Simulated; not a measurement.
# ZrZn: response to strain, part 2 of 2

Aim: deform ZrZn (equal xx and yy strain of +1 %) and compute stress, forces and field gradients with LAPW, PAW and all-electron datasets made for the crystal.

DFT PBEsol; a database cell (COD). «Crystal datasets» are all-electron PAW datasets made for this crystal. The steps go on from the part before.

## Step 5: Datasets made for this crystal

File input.yaml:

```yaml
crystal:
  lattice:
    - [3.36936, 0.0, 0.0]
    - [0.0, 3.36936, 0.0]
    - [0.0, 0.0, 3.336]
  atoms:
    - { symbol: Zr, position: [0.5, 0.5, 0.5] }
    - { symbol: Zn, position: [0.0, 0.0, 0.0] }
kpoints:
  mp_grid: { grid: [10, 10, 10] }
scf:
  occupations: { method: fermi_dirac, width: 0.08 }
hamiltonian:
  xc: pbesol
  pseudopotentials: { kind: all_electron, datasets: crystal }
output:
  forces: true
  stress: true
  eigenvalues: true
  efg: { contact_densities: true }
```

Command:

```bash
$ dft run input.yaml --threads 1 --pin off --max-ram 3072MiB --backend cpu --events-out ev --progress --plain --runs-dir out
```

What it wrote:

```text
hamiltonian.pseudopotentials.datasets: crystal makes datasets for this crystal and solves the spheres of its atoms anew in each pass: cutoff 240.0 eV, the density's 960.0 eV; for an error of 0.50 meV an atom under PBE, 1.0 meV for the cell; an energy difference from a run of another recipe may be off by several times the error for the cell, under r2SCAN by more, where some 0.1 meV an atom stays at smaller errors; Zn in spheres of 1.376 Å, 12 of its electrons in bands; Zr in spheres of 1.376 Å, 12 of its electrons in bands
band count auto-derived: 17 (N_el = 24.0; filled up to band 12; 16 by the electrons, moments and atoms)
Zr: output.efg is read without spin–orbit coupling, which moves field gradients at and beside such atoms by some per cent and up to a factor of two; PAW files take it under magnetization.noncollinear and magnetization.spin_orbit
Engine: dft
Pseudopotentials: kind: all_electron
Pseudopotential: Zr, paw, valence charge 12, recommended cutoff 240 eV (normal), Koelling and Harmon's equation, gaussian nucleus
Pseudopotential: Zn, paw, valence charge 12, recommended cutoff 240 eV (normal), Koelling and Harmon's equation, gaussian nucleus
Functional definition: PBEsol
  exchange = pbesol_x
  correlation = pbesol_c
Crystal: 2 atoms, lattice volume = 37.872 Å³
Basis set: ecut = 240 eV, 325 PW (Γ), exchange–correlation on 36×36×36 points (8 copies of the dense FFT grid, shifted against one another)
Bands: 17, of which v1, the nominal top of the filled ones, is band 12 counted from 1 (11 counted from 0)
Symmetry: 16 space group operations
Space group: P4/mmm (ITA 123), of the structure as read, at distance tolerance 3.4e-5 Å
k-points: 126 of 1000
Non-local potential: Zr, projectors of the file, l = 0: 2, l = 1: 2, l = 2: 2
Non-local potential: Zn, projectors of the file, l = 0: 1, l = 1: 1, l = 2: 2
PAW form: soft (Blöchl's): semilocal exchange-correlation on the pseudo side does not see the compensation charge
PAW one-centre angular grid: Zr, 590 points (default); XC on its mesh's 1891 points in the sphere
PAW one-centre angular grid: Zn, 590 points (default); XC on its mesh's 1925 points in the sphere
Initial density: superposition of atomic densities (neutral atoms: chi_scale 0, normalization atom)
Initial wavefunctions: pseudopotential atomic-orbital guess
Functional: x = pbesol(κ = 0.804, μ = 0.12345679012345678), c = pbesol(β = 0.046)
iter 1 solved again at ethr=3.81e-3 eV; its pass at ethr=1.00e-1 eV (dr2=9.15e-1 eV) is discarded
SCF iter   1: F=—  HF=-146707.685384 eV  |F-HF|=—  |Δ(HF+E_count)|=         —  Δρ=4.60e-2  dr2=8.90e-1  ethr=3.81e-3  ⟨swp⟩=2.2  Hψ=10702  notcnv=0
preconditioner: auto → none  [metal: Δε(μ)=0.023 eV  Ē_g=13.790 eV  σ=0.080 eV  W_gap=0.07  n_scr=6 (ndim 8)  ℏωp=28.3 eV  f_vac=0.000  D(μ)=0.63/eV (n_scr^D=0)  sad-step TF]
SCF iter   2: F=—  HF=-146707.507161 eV  |F-HF|=—  |Δ(HF+E_count)|=   1.78e-1  Δρ=1.87e-2  dr2=1.58e-1  ethr=3.71e-3  ⟨swp⟩=3.0  Hψ=4997  notcnv=0  defer=1
SCF iter   3: F=—  HF=-146707.420368 eV  |F-HF|=—  |Δ(HF+E_count)|=   8.68e-2  Δρ=1.09e-2  dr2=5.70e-2  ethr=6.60e-4  ⟨swp⟩=3.0  Hψ=4982  notcnv=0
iter 4 solved again at ethr=1.33e-5 eV; its pass at ethr=2.38e-4 eV (dr2=3.20e-3 eV) is discarded
SCF iter   4: F=—  HF=-146707.406648 eV  |F-HF|=—  |Δ(HF+E_count)|=   1.37e-2  Δρ=2.13e-3  dr2=3.28e-3  ethr=1.33e-5  ⟨swp⟩=2.0  Hψ=9573  notcnv=0
SCF iter   5: F=—  HF=-146707.406190 eV  |F-HF|=—  |Δ(HF+E_count)|=   4.58e-4  Δρ=9.26e-4  dr2=2.75e-4  ethr=1.33e-5  ⟨swp⟩=3.5  Hψ=4505  notcnv=0
SCF iter   6: F=—  HF=-146707.406608 eV  |F-HF|=—  |Δ(HF+E_count)|=   4.18e-4  Δρ=4.68e-4  dr2=1.22e-4  ethr=1.14e-6  ⟨swp⟩=3.5  Hψ=5560  notcnv=0
SCF iter   7: F=—  HF=-146707.406678 eV  |F-HF|=—  |Δ(HF+E_count)|=   7.03e-5  Δρ=1.41e-4  dr2=6.74e-6  ethr=5.07e-7  ⟨swp⟩=3.0  Hψ=4205  notcnv=0
SCF iter   8: F=—  HF=-146707.406686 eV  |F-HF|=—  |Δ(HF+E_count)|=   7.63e-6  Δρ=3.14e-5  dr2=8.34e-7  ethr=2.81e-8  ⟨swp⟩=3.2  Hψ=4304  notcnv=0
SCF iter   9: F=-146707.406685 eV  HF=-146707.406685 eV  |F-HF|=2.60e-8  |Δ(HF+E_count)|=   4.55e-7  Δρ=6.12e-6  dr2=2.98e-8  ethr=3.47e-9  ⟨swp⟩=3.0  Hψ=4106  notcnv=0
SCF 1 converged in 9 iterations: F = -146707.406690 eV  dr2 = 2.98e-8
  Residual-converged pass: ⟨swp⟩=4.0  Hψ=5658  notcnv=0  max |occ|·‖R‖ = 5.3e-6 eV (tolerance 5.3e-6 eV)  dr2=2.92e-8  dr2_onsite=1.87e-8  max |Δocc| = 5.0e-9
SCF converged after 9 iterations
Free energy (F): -146707.406690 eV
Harris-Foulkes:  -146707.406690 eV  (|F-HF|=2.60e-8)
Internal energy: -146707.391722 eV  (E = F + TS)
E sigma→0 (E₀):  -146707.399206 eV
Entropy (-TS):   -0.014968 eV (-7.484 meV/atom)
Past the cutoff: the bands carry plane waves up to 1.75 times it, of which those up to 1.5 times it add -0.000304 eV an atom, each by itself; the spheres take 0.000278 eV an atom off the energy for waves past 1.75 times it
By the cutoff:   a pressure is off by up to 0.007 GPa (1.2 times the spheres' own share and the shells' term, over an atom's volume, and 0.004 GPa: a bound that held against runs at twice the plane waves)
Past the cutoffs: a stress includes 0.0012 GPa for waves and charges beyond them, in addition to the slope of what the spheres take
In the spheres:  the bands' charges fall short by 1.1e-7 e at most (sound up to 1e-3)
Fermi energy:    14.944100 eV
--- Per-component energies (eV) ---
  The terms above E_closure are by the made datasets' own strengths, without shells solved beside the bands.
--- Forces (eV/Å), atoms counted from 1 ---
  atom   1  Zr     0.00000000    -0.00000000    -0.00000000
  atom   2  Zn    -0.00000000     0.00000000     0.00000000
  max |Σ_I F_I| component: 2.92e-29 eV/Å
--- Stress (GPa, compression-positive) ---
       -6.270191       0.000000       0.000000
        0.000000      -6.270191       0.000000
        0.000000       0.000000      -5.862667
  P = ⅓ Tr σ = -6.1343 GPa (-61.343 kbar)
--- PAW observables at the nuclei: V_zz in 10²¹ V/m², potentials from the cell's mean, atoms counted from 1 ---
  atom   1  Zr V_zz =    -0.109851   η = 0.0000   by run symmetry: allowed
            electrostatic potential = -5925.327460 V   contact ρ = 489776.364467 e/Å³
  atom   2  Zn V_zz =    -0.027189   η = 0.0000   by run symmetry: allowed
            electrostatic potential = -3946.479114 V   contact ρ = 166358.616723 e/Å³
--- Band table (eV; the first three rows and the last of 126) ---
  k-point 0: bands = ["-33.9184", "-11.8153", "-11.8153", "-11.7927", "7.1471", "7.7648", "7.7650", "8.0766", "8.0854", "8.0854", "14.0802", "14.0911", "18.2598", "18.3222", "18.3222"]
  k-point 1: bands = ["-33.9155", "-11.8302", "-11.8121", "-11.8121", "7.3152", "7.7777", "7.7954", "8.0805", "8.0805", "8.0805", "14.1074", "14.1165", "17.7644", "17.7644", "18.2656"]
  k-point 2: bands = ["-33.9080", "-11.9274", "-11.8039", "-11.8039", "7.7613", "7.8110", "7.9176", "8.0680", "8.0680", "8.0906", "13.9937", "14.1862", "16.9025", "16.9025", "18.2811"]
  k-point 125: bands = ["-33.8376", "-12.0796", "-12.0672", "-12.0672", "7.9319", "7.9319", "7.9362", "8.2923", "8.3002", "12.3044", "12.3044", "12.3277", "15.2427", "19.6894", "19.7743"]
```

Run time: 13 s. Hardware: 1 thread of Intel Xeon Platinum 8488C (Sapphire Rapids), shared host; peak memory 0.56 GiB.

Read from it: pressure -6.13 GPa; no gap; Vzz Zr1 -0.11 (η = 0.00), Zn2 -0.03 (η = 0.00) (10²¹ V/m²).

## Step 6: Side by side

Stress (GPa, compression positive):

| method | xx | yy | zz | yz | xz | xy |
| --- | --- | --- | --- | --- | --- | --- |
| LAPW | -6.27 | -6.27 | -5.86 | 0.00 | 0.00 | 0.00 |
| PAW | -6.28 | -6.28 | -5.87 | 0.00 | 0.00 | 0.00 |
| crystal datasets | -6.27 | -6.27 | -5.86 | 0.00 | 0.00 | 0.00 |

| method | pressure (GPa) | Vzz Zr1 (10²¹ V/m²) | Vzz Zn2 (10²¹ V/m²) | SCF cycles, all passes |
| --- | --- | --- | --- | --- |
| LAPW | -6.14 | – | – | 10 |
| PAW | -6.15 | -0.11 | -0.04 | 6 |
| crystal datasets | -6.13 | -0.11 | -0.03 | 9 |

## Step 7: Results

What follows sums up all 2 parts.

```
                                 quantity                                              value
                                 pressure  LAPW -6.14, PAW -6.15, crystal datasets -6.13 GPa
largest shear or deviatoric stress (LAPW)                                           0.27 GPa
```

What this shows: The largest part of the stress beyond the pressure is 0.27 GPa in size, in the zz component; the atoms are carried along and not relaxed. No run of the undeformed cell stands beside it, so the pressure holds what the given cell had before the change. PAW: stress within 0.01 GPa of LAPW. Crystal datasets: stress within 0.01 GPa of LAPW.
